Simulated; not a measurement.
# KLuS2: from bands to localised orbitals, part 2 of 4

Where do the localised orbitals of KLuS2 sit, how far are they spread, and how do the settings change that? The runs, in order: PBE, anion s p, 6×6×6; PBE, anion s p, 4×4×4; PBE, anion s p, 8×8×8; PBE, anion p, 6×6×6; PBE, metal d and anion p, 6×6×6; PBE, metal d and anion p, disentangled, 6×6×6; PBE, metal d, 6×6×6; r2SCAN, anion s p, 6×6×6; r2SCAN, metal d and anion p, disentangled, 6×6×6; r2SCAN, anion p, 6×6×6 (level, trial orbitals, Wannier mesh).

Plane waves, PAW; no spin-orbit coupling unless a run is so named. The steps go on from the part before.

## 5. PBE, anion p, 6×6×6

Contents of input.yaml:

```yaml
crystal:
  lattice:
    - [1.9757148944, 1.1406795261, 7.2995236262]
    - [-1.9757148944, 1.1406795261, 7.2995236262]
    - [0.0, -2.2813590523, 7.2995236262]
  atoms:
    - { symbol: K, position: [0.0, 0.0, 0.0] }
    - { symbol: Lu, position: [0.5, 0.5, 0.5] }
    - { symbol: S, position: [0.2330958878, 0.2330958878, 0.2330958878] }
    - { symbol: S, position: [0.7669041122, 0.7669041122, 0.7669041122] }
kpoints:
  mp_grid: { grid: [6, 6, 6] }
  band_path:
    path:
      - [[0.0, 0.0, 0.0], [0.5, 0.5, 0.5], [0.8170536108665, 0.1829463891335, 0.5]]
      - [[0.5, -0.1829463891335, 0.1829463891335], [0.5, 1.126773455309e-16, 8.872198781458e-17], [0.0, 0.0, 0.0], [0.3414731945667, -0.3414731945667, -8.830350764631e-18]]
      - [[0.6585268054333, -1.068038013139e-16, 0.3414731945667], [0.5, -1.854557782739e-16, 0.5], [0.0, 0.0, 0.0]]
    npoints: 10
hamiltonian:
  xc: pbe
scf:
  occupations: { method: fixed }
  n_extra_bands: 6
output:
  forces: false
  stress: false
  eigenvalues: true
  wannier:
    kmesh: [6, 6, 6]
    projections: [{ species: S, l: p, shell: 3 }]
    minimise: true
    write_hr: true
    conv_tol: 1.0e-08
    max_iter: 3000
```

On the command line:

```sh
> dft run input.yaml --threads 4 --pin off --max-ram 3686MiB --backend cpu --events-out ev --progress --plain --runs-dir out
```

What it wrote:

```text
Warning: RAYON_NUM_THREADS=4 ignored (pool sized by the plan → 4); use --threads N
basis.fft_grid_basis auto: the FFT boxes are laid along the combinations [[1, 0, -1], [0, 1, -1], [0, 0, 1]] of the cell's own vectors, 3.951, 3.951 and 7.648 Å long. The dense box has 27×27×54 points. Along the cell's own vectors, as sized, it would have 54×54×54, 4.00 times as many. Of the 12 symmetry operations that the crystal satisfies within crystal.symmetry.tolerance (time reversal apart; of a slab, those that keep its plane) the dense box along the cell's own vectors carries 12, and the one as laid loses 8 of those. basis.fft_grid_basis: typed keeps the cell's own vectors: state it where this run's energies or levels are differenced outside the engine with another run's, or held beside a run that keeps those vectors.
Lu: projections on atomic orbitals take those of the free atom [Kr 4d10] 4f14 5s2 5p6 5d1 6s2, of charge +0.00 (hamiltonian.pseudopotentials.projection_atoms); the dataset's partial waves leave at most 5.1e-5 of an orbital's norm unspanned inside its sphere
scf.n_extra_bands = 6 over 23 filled bands (N_el = 46.0): the run solves 29 bands
[... 10 set-up lines as earlier in the session ...]
Crystal: 4 atoms, lattice volume = 98.704 Å³
Basis set: ecut = 420 eV, 1975 PW (Γ), FFT grids on a1−a3, a2−a3, a3
Bands: 29, of which v1, the nominal top of the filled ones, is band 23 counted from 1 (22 counted from 0)
[... 2 set-up lines as earlier in the session ...]
k-points: 32 of 216
[... 10 set-up lines as earlier in the session ...]
SCF iter   1: F=—  HF=-18081.762955 eV  |F-HF|=—  |Δ(HF+E_count)|=         —  Δρ=6.74e-4  dr2=5.03e-4  ethr=1.77e-3  ⟨swp⟩=5.2  Hψ=3778  notcnv=0  defer=96
preconditioner: auto → Resta (q_TF=auto, 2.402 Å⁻¹)  ε∞=5.6  [insulator: Δε(μ)=2.300 eV  Ē_g=10.464 eV  n_scr=28 (ndim 8)  ℏωp=22.4 eV  f_vac=0.064  ε∞_Penn≈5.6]
SCF iter   2: F=—  HF=-18081.761654 eV  |F-HF|=—  |Δ(HF+E_count)|=   1.30e-3  Δρ=3.40e-4  dr2=1.28e-4  ethr=1.09e-6  ⟨swp⟩=3.3  Hψ=2814  notcnv=0  defer=125
SCF iter   3: F=—  HF=-18081.761693 eV  |F-HF|=—  |Δ(HF+E_count)|=   3.85e-5  Δρ=1.64e-4  dr2=2.24e-5  ethr=2.78e-7  ⟨swp⟩=2.4  Hψ=1941  notcnv=0  defer=124
SCF iter   4: F=—  HF=-18081.761697 eV  |F-HF|=—  |Δ(HF+E_count)|=   4.41e-6  Δρ=6.98e-5  dr2=5.42e-6  ethr=4.87e-8  ⟨swp⟩=3.0  Hψ=1835  notcnv=0  defer=114
SCF iter   5: F=—  HF=-18081.761696 eV  |F-HF|=—  |Δ(HF+E_count)|=   1.17e-6  Δρ=3.44e-5  dr2=1.47e-6  ethr=1.18e-8  ⟨swp⟩=3.1  Hψ=2180  notcnv=0  defer=115
SCF iter   6: F=—  HF=-18081.761696 eV  |F-HF|=—  |Δ(HF+E_count)|=   6.14e-7  Δρ=1.01e-5  dr2=1.34e-7  ethr=3.20e-9  ⟨swp⟩=2.6  Hψ=1555  notcnv=0  defer=116
SCF iter   7: F=-18081.761696 eV  HF=-18081.761696 eV  |F-HF|=1.30e-8  |Δ(HF+E_count)|=   8.36e-8  Δρ=3.12e-6  dr2=1.21e-8  ethr=2.17e-10  ⟨swp⟩=12.3  Hψ=5994  notcnv=0
SCF 1 converged in 7 iterations: F = -18081.761696 eV  dr2 = 1.21e-8
NSCF: frozen V_eff on 73 k-points
NSCF: frozen V_eff on 35 k-points
the Wannier pass solved 35 of the 216 points of its mesh, and has the states at the others by symmetry: states obtained by the crystal's operations at points that were solved too leave a residual of 4.60e-13 eV (read by the count's bands and the next), within 8.33e-6 eV
SCF converged after 7 iterations
Free energy (F): -18081.761696 eV
Harris-Foulkes:  -18081.761696 eV  (|F-HF|=1.30e-8)
Internal energy: -18081.761696 eV  (E = F + TS)
E sigma→0 (E₀):  -18081.761696 eV
Fermi energy:    7.033147 eV
--- Per-component energies (eV) ---
  E_band       = -190.999185
  E_kinetic    = 888.730726
  E_local      = -9573.317400  (includes V_loc(G=0)·N_el)
  E_nonlocal   = 645.039280
  E_hartree    = 4067.423513
  E_xc         = -550.385052
  E_vxc        = -601.719525  (∫ρ·V_xc dr)
  E_paw        = -9356.025851  (= ΣΔE_a)
  E_vpaw       = 315.421037  (= ΣTr[D̂ρ^β])
  E_aug_tail   = 0.000033  (compensation charges beyond the density's cutoff)
  E_ewald      = -4203.226945
  E_smearing   = -0.000000  (= −TS)
  E_closure    = -0.000000  (closes the sum)
  Σ components = -18081.761696   (vs F -18081.761696, Δ=0.00e0)
--- Band table (eV; the first three rows and the last of 32) ---
  k-point 0: bands = ["-47.9381", "-22.0767", "-18.6835", "-18.5732", "-18.5732", "-5.7717", "-5.5005", "-5.5005", "-4.7496", "-3.5321", "3.2871", "3.2871", "3.3012", "3.3280", "3.3467", "3.3467", "3.3778", "3.6930", "5.3076", "5.3076", "6.7076", "7.0331", "7.0331", "10.6313", "10.7680", "10.7680", "10.8114", "12.6135", "12.7967"]
  k-point 1: bands = ["-47.9374", "-22.0699", "-18.6767", "-18.6060", "-18.5803", "-5.7244", "-5.6172", "-5.5177", "-4.5016", "-3.6070", "3.2819", "3.2957", "3.3105", "3.3267", "3.3310", "3.3457", "3.3642", "4.0000", "4.9774", "5.3964", "5.9458", "6.7017", "6.7314", "10.4340", "11.1084", "11.3358", "11.7596", "12.3994", "12.9453"]
  k-point 2: bands = ["-47.9358", "-22.0561", "-18.6726", "-18.6610", "-18.5945", "-5.8084", "-5.6087", "-5.5518", "-4.0563", "-3.7226", "3.2884", "3.3010", "3.3085", "3.3326", "3.3423", "3.3446", "3.3496", "4.0822", "4.6340", "5.1344", "5.5215", "6.2446", "6.3064", "9.9519", "12.0578", "12.1359", "12.2616", "12.8334", "13.5654"]
  k-point 31: bands = ["-47.9381", "-22.0768", "-18.6833", "-18.5732", "-18.5732", "-5.8792", "-5.5005", "-5.5005", "-4.3571", "-3.8530", "3.2791", "3.2863", "3.2863", "3.3277", "3.3466", "3.3466", "3.3778", "4.1511", "5.3531", "5.3531", "5.8765", "6.9275", "6.9275", "10.8144", "10.8373", "10.8373", "11.7835", "12.5442", "13.2782"]
Wannier search: line search 1 of at most 3000: gauge-dependent spread (as the search counts it) 0.1757682 Å², largest recent change 8.1e-3 Å² and fall left 1.1e-5 Å² against conv_tol 1.0e-8 Å², 0 stops escaped
```

Wall time 5 s (4 threads of Arm Neoverse V1, shared host); peak memory 0.5 GiB.

wannier.win, as written (k points left out):

```
! dft wannier90 interface
! projections by site (counted from 0) and shell: 2 3P, 3 3P
! states of the run's bands (counted from 1): 18-23
! their least projectability: 0.8106
num_bands = 6
num_wann  = 6
num_iter  = 2000
conv_tol = 1e-8
conv_window = 5
guiding_centres = true
write_hr = true

begin unit_cell_cart
Ang
  1.975714894408262  1.1406795261118963  7.299523626202604
  -1.975714894408262  1.1406795261118963  7.299523626202604
  0.0  -2.2813590522737934  7.299523626194791
end unit_cell_cart

begin atoms_frac
K  0.0  0.0  0.0
Lu  0.5  0.5  0.5
S  0.2330958878  0.2330958878  0.2330958878
S  0.7669041122  0.7669041122  0.7669041122
end atoms_frac

mp_grid = 6 6 6
```

wannier.win names the bands that the functions span: 18-23 (counted from 1; 23 are filled).

The head of wannier.spreads.toml:

```toml
omega_i_ang2 = 14.623184592978163
omega_d_ang2 = 0.009397022082381988
omega_od_ang2 = 0.16582337655798035
omega_total_ang2 = 14.798404991618526
least_projectability = 0.8105846031298028
b_vectors_match_mmn = true
n_iter = 23
converged = true
rejected_fitted_steps = 0
```

The functions (centres in Å, on-site energies from the top of the filled bands):

| n | x | y | z | spread (Å²) | on-site (eV) | nearest atoms | distance (Å) |
| --- | --- | --- | --- | --- | --- | --- | --- |
| 1 | -0.007 | -0.004 | 5.043 | 2.415 | -1.682 | S3 | 0.06 |
| 2 | 0.034 | -0.048 | 4.950 | 2.492 | -1.739 | S3 | 0.17 |
| 3 | -0.026 | 0.053 | 4.950 | 2.492 | -1.740 | S3 | 0.17 |
| 4 | -0.007 | 0.004 | 16.855 | 2.415 | -1.682 | S4 | 0.06 |
| 5 | 0.034 | 0.048 | 16.949 | 2.492 | -1.739 | S4 | 0.17 |
| 6 | -0.026 | -0.053 | 16.949 | 2.492 | -1.740 | S4 | 0.17 |

The largest hoppings ⟨m, 0|H|n, R⟩, one of each Hermitian pair (signs follow the phases of the functions):

| m | n | R | distance (Å) | t (eV) |
| --- | --- | --- | --- | --- |
| 4 | 1 | 1 1 0 | 3.60 | 0.318 |
| 6 | 3 | 0 0 2 | 5.16 | 0.308 |
| 6 | 6 | 0 1 -1 | 3.95 | 0.288 |
| 3 | 3 | 1 0 -1 | 3.95 | 0.288 |
| 2 | 2 | 1 -1 0 | 3.95 | 0.287 |
| 5 | 5 | 1 -1 0 | 3.95 | 0.287 |
| 4 | 3 | 1 1 0 | 3.56 | 0.267 |
| 6 | 1 | 1 1 0 | 3.56 | 0.267 |
| 6 | 1 | 1 0 1 | 3.53 | -0.252 |
| 4 | 3 | 0 1 1 | 3.53 | -0.252 |
| 4 | 1 | 0 1 1 | 3.60 | 0.250 |
| 4 | 1 | 1 0 1 | 3.60 | 0.250 |
| 5 | 1 | 1 0 1 | 3.53 | 0.242 |
| 4 | 2 | 0 1 1 | 3.53 | -0.242 |

Interpolated bands at the corners of the path, eV from the top of the filled bands:

| point | e1 | e2 | e3 | e4 | e5 | e6 |
| --- | --- | --- | --- | --- | --- | --- |
| Γ | -3.34 | -1.73 | -1.73 | -0.33 | 0.00 | 0.00 |
| T | -2.88 | -1.68 | -1.68 | -1.16 | -0.11 | -0.11 |
| H_2 | -2.85 | -2.54 | -2.33 | -1.43 | -1.37 | -1.34 |
| H_0 | -2.85 | -2.54 | -2.33 | -1.43 | -1.37 | -1.33 |
| L | -3.43 | -2.43 | -1.54 | -1.50 | -1.25 | -0.93 |
| Γ | -3.34 | -1.73 | -1.73 | -0.33 | 0.00 | 0.00 |
| S_0 | -2.84 | -2.52 | -2.35 | -1.41 | -1.39 | -1.35 |
| S_2 | -2.84 | -2.52 | -2.35 | -1.41 | -1.39 | -1.35 |
| F | -3.63 | -2.30 | -1.63 | -1.57 | -0.90 | -0.84 |
| Γ | -3.34 | -1.73 | -1.73 | -0.33 | 0.00 | 0.00 |

Along the path each interpolated band stays within 0.03, 0.02, 0.01, 0.02, 0.01, 0.02 eV of the nearest computed level, from the lowest band up.

## 6. PBE, metal d and anion p, 6×6×6

Edit input.yaml of step 5 so:

```diff
@@ -29,3 +29,3 @@
     kmesh: [6, 6, 6]
-    projections: [{ species: S, l: p, shell: 3 }]
+    projections: [{ species: Lu, l: d, shell: 5 }, { species: S, l: p, shell: 3 }]
     minimise: true
@@ -34 +34,5 @@
     max_iter: 3000
+  write_density: true
+  write_potential: true
+  elf: true
+  volumetric_format: npy
```

On the command line:

```sh
> dft run input.yaml --threads 4 --pin off --max-ram 3686MiB --backend cpu --events-out ev --progress --plain --runs-dir out
```

What it wrote:

```text
Warning: RAYON_NUM_THREADS=4 ignored (pool sized by the plan → 4); use --threads N
basis.fft_grid_basis auto: the FFT boxes are laid along the combinations [[1, -1, 0], [0, 1, 0], [0, -1, 1]] of the cell's own vectors, 3.951, 7.648 and 3.951 Å long. The dense box has 27×54×27 points. Along the cell's own vectors, as sized, it would have 54×54×54, 4.00 times as many. Of the 12 symmetry operations that the crystal satisfies within crystal.symmetry.tolerance (time reversal apart; of a slab, those that keep its plane) the dense box along the cell's own vectors carries 12, and the one as laid loses 8 of those. basis.fft_grid_basis: typed keeps the cell's own vectors: state it where this run's energies or levels are differenced outside the engine with another run's, or held beside a run that keeps those vectors. Those combinations have planes normal to reciprocal vector 3, as the cell's own vectors have. Each planar average written beside output.write_density, output.write_potential has a row for each plane of the box: 27. The volumetric files lie along those combinations, not along the cell's own vectors: a cube or XSF file states them, and fields.json those of NumPy files.
Lu: projections on atomic orbitals take those of the free atom [Kr 4d10] 4f14 5s2 5p6 5d1 6s2, of charge +0.00 (hamiltonian.pseudopotentials.projection_atoms); the dataset's partial waves leave at most 5.1e-5 of an orbital's norm unspanned inside its sphere
scf.n_extra_bands = 6 over 23 filled bands (N_el = 46.0): the run solves 29 bands
[... 10 set-up lines as earlier in the session ...]
Crystal: 4 atoms, lattice volume = 98.704 Å³
Basis set: ecut = 420 eV, 1975 PW (Γ), FFT grids on a1−a2, a2, −a2+a3
Bands: 29, of which v1, the nominal top of the filled ones, is band 23 counted from 1 (22 counted from 0)
[... 2 set-up lines as earlier in the session ...]
k-points: 32 of 216
[... 10 set-up lines as earlier in the session ...]
SCF iter   1: F=—  HF=-18081.763194 eV  |F-HF|=—  |Δ(HF+E_count)|=         —  Δρ=7.02e-4  dr2=5.07e-4  ethr=1.77e-3  ⟨swp⟩=5.2  Hψ=3771  notcnv=0  defer=97
preconditioner: auto → Resta (q_TF=auto, 2.402 Å⁻¹)  ε∞=5.6  [insulator: Δε(μ)=2.300 eV  Ē_g=10.464 eV  n_scr=28 (ndim 8)  ℏωp=22.4 eV  f_vac=0.064  ε∞_Penn≈5.6]
SCF iter   2: F=—  HF=-18081.761655 eV  |F-HF|=—  |Δ(HF+E_count)|=   1.54e-3  Δρ=3.51e-4  dr2=1.31e-4  ethr=1.10e-6  ⟨swp⟩=3.3  Hψ=2808  notcnv=0  defer=125
SCF iter   3: F=—  HF=-18081.761690 eV  |F-HF|=—  |Δ(HF+E_count)|=   3.46e-5  Δρ=1.67e-4  dr2=2.39e-5  ethr=2.85e-7  ⟨swp⟩=2.2  Hψ=1765  notcnv=0  defer=124
SCF iter   4: F=—  HF=-18081.761698 eV  |F-HF|=—  |Δ(HF+E_count)|=   7.99e-6  Δρ=7.25e-5  dr2=5.81e-6  ethr=5.20e-8  ⟨swp⟩=3.0  Hψ=1832  notcnv=0  defer=113
SCF iter   5: F=—  HF=-18081.761696 eV  |F-HF|=—  |Δ(HF+E_count)|=   2.12e-6  Δρ=3.53e-5  dr2=1.49e-6  ethr=1.26e-8  ⟨swp⟩=3.5  Hψ=2201  notcnv=0  defer=116
SCF iter   6: F=—  HF=-18081.761696 eV  |F-HF|=—  |Δ(HF+E_count)|=   6.27e-7  Δρ=1.05e-5  dr2=1.20e-7  ethr=3.24e-9  ⟨swp⟩=2.0  Hψ=1548  notcnv=0  defer=119
SCF iter   7: F=-18081.761696 eV  HF=-18081.761696 eV  |F-HF|=1.42e-8  |Δ(HF+E_count)|=   8.49e-8  Δρ=3.63e-6  dr2=1.31e-8  ethr=2.17e-10  ⟨swp⟩=12.3  Hψ=5993  notcnv=0
SCF 1 converged in 7 iterations: F = -18081.761696 eV  dr2 = 1.31e-8
NSCF: frozen V_eff on 73 k-points
NSCF: frozen V_eff on 35 k-points
the Wannier pass solved 35 of the 216 points of its mesh, and has the states at the others by symmetry: states obtained by the crystal's operations at points that were solved too leave a residual of 3.49e-13 eV (read by the count's bands and the next), within 8.33e-6 eV
NSCF: frozen V_eff on 35 k-points
the Wannier pass solved 35 of the 216 points of its mesh, and has the states at the others by symmetry: states obtained by the crystal's operations at points that were solved too leave a residual of 4.81e-13 eV (read by the count's bands and the next), within 8.33e-6 eV
SCF converged after 7 iterations
Free energy (F): -18081.761696 eV
Harris-Foulkes:  -18081.761696 eV  (|F-HF|=1.42e-8)
Internal energy: -18081.761696 eV  (E = F + TS)
E sigma→0 (E₀):  -18081.761696 eV
Fermi energy:    7.033148 eV
--- Per-component energies (eV) ---
  E_band       = -190.998748
  E_kinetic    = 888.730708
  E_local      = -9573.316922  (includes V_loc(G=0)·N_el)
  E_nonlocal   = 645.039491
  E_hartree    = 4067.423126
  E_xc         = -550.385052
  E_vxc        = -601.719525  (∫ρ·V_xc dr)
  E_paw        = -9356.026135  (= ΣΔE_a)
  E_vpaw       = 315.421649  (= ΣTr[D̂ρ^β])
  E_aug_tail   = 0.000033  (compensation charges beyond the density's cutoff)
  E_ewald      = -4203.226945
  E_smearing   = -0.000000  (= −TS)
  E_closure    = -0.000000  (closes the sum)
  Σ components = -18081.761696   (vs F -18081.761696, Δ=0.00e0)
--- Band table (eV; the first three rows and the last of 32) ---
  k-point 0: bands = ["-47.9381", "-22.0767", "-18.6835", "-18.5732", "-18.5732", "-5.7717", "-5.5005", "-5.5005", "-4.7496", "-3.5321", "3.2871", "3.2871", "3.3013", "3.3280", "3.3467", "3.3467", "3.3779", "3.6930", "5.3076", "5.3076", "6.7076", "7.0331", "7.0331", "10.6313", "10.7680", "10.7680", "10.8114", "12.6135", "12.7967"]
  k-point 1: bands = ["-47.9374", "-22.0699", "-18.6767", "-18.6060", "-18.5803", "-5.7244", "-5.6172", "-5.5177", "-4.5016", "-3.6070", "3.2819", "3.2957", "3.3105", "3.3268", "3.3310", "3.3457", "3.3642", "4.0000", "4.9774", "5.3964", "5.9458", "6.7017", "6.7314", "10.4340", "11.1084", "11.3358", "11.7596", "12.3994", "12.9453"]
  k-point 2: bands = ["-47.9358", "-22.0561", "-18.6726", "-18.6610", "-18.5945", "-5.8084", "-5.6087", "-5.5517", "-4.0563", "-3.7226", "3.2884", "3.3010", "3.3085", "3.3326", "3.3423", "3.3446", "3.3496", "4.0822", "4.6340", "5.1344", "5.5215", "6.2446", "6.3064", "9.9519", "12.0578", "12.1359", "12.2616", "12.8334", "13.5654"]
  k-point 31: bands = ["-47.9381", "-22.0768", "-18.6833", "-18.5732", "-18.5732", "-5.8792", "-5.5005", "-5.5005", "-4.3571", "-3.8530", "3.2791", "3.2863", "3.2863", "3.3277", "3.3467", "3.3467", "3.3779", "4.1511", "5.3531", "5.3531", "5.8765", "6.9275", "6.9275", "10.8144", "10.8373", "10.8373", "11.7835", "12.5442", "13.2782"]
Wannier search: line search 1 of at most 3000: gauge-dependent spread (as the search counts it) 4.1604503 Å², largest recent change 1.0e0 Å² and fall left 3.4e-3 Å² against conv_tol 1.0e-8 Å², 0 stops escaped
WARN: <dir> 596 periodic images of 544 elements of H(R) lie 4.88e-4 to 1.95e-3 Å beyond their element's nearest image, near the 9.77e-4 Å window within which an element is shared among its images; whether they share it moves the interpolated H(k) by 3.5e-2 eV (Frobenius norm, root mean square over the Brillouin zone); at the model's own mesh points H(k) does not change
```

Run time: 8.8 s. Hardware: 4 threads of Arm Neoverse V1, shared host; peak memory 0.61 GiB.

wannier.win, as written (k points left out):

```
! dft wannier90 interface
! projections by site (counted from 0) and shell: 1 5D, 2 3P, 3 3P
! states of the run's bands (counted from 1): 18-23, combinations of 24-34
! their least projectability: 0.3143
num_bands = 11
num_wann  = 11
num_iter  = 2000
conv_tol = 1e-8
conv_window = 5
guiding_centres = true
write_hr = true

begin unit_cell_cart
Ang
  1.975714894408262  1.1406795261118963  7.299523626202604
  -1.975714894408262  1.1406795261118963  7.299523626202604
  0.0  -2.2813590522737934  7.299523626194791
end unit_cell_cart

begin atoms_frac
K  0.0  0.0  0.0
Lu  0.5  0.5  0.5
S  0.2330958878  0.2330958878  0.2330958878
S  0.7669041122  0.7669041122  0.7669041122
end atoms_frac

mp_grid = 6 6 6
```

wannier.win names the bands that the functions span: 18-23, combinations of 24-34 (counted from 1; 23 are filled). Combinations are drawn from entangled bands, so such a model needn't follow any one band.

The head of wannier.spreads.toml:

```toml
omega_i_ang2 = 43.66112006565207
omega_d_ang2 = 0.023586292781097005
omega_od_ang2 = 3.865970404097398
omega_total_ang2 = 47.550676762530564
least_projectability = 0.31428603314839265
b_vectors_match_mmn = true
n_iter = 28
converged = true
rejected_fitted_steps = 1
```

The functions (centres in Å, on-site energies from the top of the filled bands):

| n | x | y | z | spread (Å²) | on-site (eV) | nearest atoms | distance (Å) |
| --- | --- | --- | --- | --- | --- | --- | --- |
| 1 | 0.000 | 0.000 | 10.949 | 4.322 | 3.839 | Lu2 | 0.00 |
| 2 | 0.000 | 0.000 | 10.949 | 9.089 | 5.071 | Lu2 | 0.00 |
| 3 | 0.000 | 0.000 | 10.949 | 9.108 | 5.081 | Lu2 | 0.00 |
| 4 | 0.000 | 0.000 | 10.949 | 4.325 | 3.837 | Lu2 | 0.00 |
| 5 | 0.000 | 0.000 | 10.949 | 4.322 | 3.839 | Lu2 | 0.00 |
| 6 | 0.000 | -0.001 | 5.241 | 2.690 | -1.041 | S3 | 0.14 |
| 7 | 0.000 | -0.038 | 5.073 | 2.755 | -1.062 | S3 | 0.05 |
| 8 | 0.000 | 0.039 | 5.073 | 2.747 | -1.067 | S3 | 0.05 |
| 9 | 0.000 | 0.001 | 16.658 | 2.690 | -1.041 | S4 | 0.14 |
| 10 | 0.000 | 0.038 | 16.825 | 2.755 | -1.062 | S4 | 0.05 |
| 11 | 0.000 | -0.039 | 16.825 | 2.747 | -1.067 | S4 | 0.05 |

The largest hoppings ⟨m, 0|H|n, R⟩, one of each Hermitian pair (signs follow the phases of the functions):

| m | n | R | distance (Å) | t (eV) |
| --- | --- | --- | --- | --- |
| 11 | 3 | 0 0 1 | 2.66 | -1.331 |
| 3 | 8 | 0 0 1 | 2.66 | 1.331 |
| 10 | 2 | 0 1 0 | 2.67 | -1.016 |
| 2 | 7 | 0 1 0 | 2.67 | 1.016 |
| 2 | 7 | 1 0 0 | 2.67 | 1.014 |
| 10 | 2 | 1 0 0 | 2.67 | -1.014 |
| 3 | 6 | 0 0 1 | 2.78 | -0.793 |
| 9 | 3 | 0 0 1 | 2.78 | 0.793 |

Interpolated bands at the corners of the path, eV from the top of the filled bands (the lowest 3 left out):

| point | e4 | e5 | e6 | e7 | e8 | e9 | e10 | e11 |
| --- | --- | --- | --- | --- | --- | --- | --- | --- |
| Γ | -0.33 | 0.00 | 0.00 | 3.74 | 3.74 | 4.52 | 5.77 | 5.77 |
| T | -1.16 | -0.11 | -0.11 | 3.80 | 3.80 | 4.95 | 6.42 | 6.42 |
| H_2 | -1.41 | -1.37 | -1.35 | 3.85 | 4.60 | 4.99 | 6.69 | 6.85 |
| H_0 | -1.42 | -1.37 | -1.35 | 3.85 | 4.60 | 4.99 | 6.69 | 6.85 |
| L | -1.50 | -1.25 | -0.93 | 2.77 | 5.41 | 5.77 | 7.00 | 7.71 |
| Γ | -0.33 | 0.00 | 0.00 | 3.74 | 3.74 | 4.52 | 5.77 | 5.77 |
| S_0 | -1.41 | -1.39 | -1.35 | 3.86 | 4.77 | 4.81 | 6.55 | 6.91 |
| S_2 | -1.40 | -1.39 | -1.36 | 3.85 | 4.76 | 4.81 | 6.54 | 6.91 |
| F | -1.57 | -0.90 | -0.84 | 2.38 | 5.70 | 5.72 | 6.66 | 7.18 |
| Γ | -0.33 | 0.00 | 0.00 | 3.74 | 3.74 | 4.52 | 5.77 | 5.77 |

Along the path each interpolated band stays within 0.03, 0.04, 0.07, 0.04, 0.04, 0.04, 0.10, 0.28, 0.81, 0.35, 1.21 eV of the nearest computed level, from the lowest band up.

Misses of an eV or more mean that the model does not follow those bands.

[end of part 2 of 4]
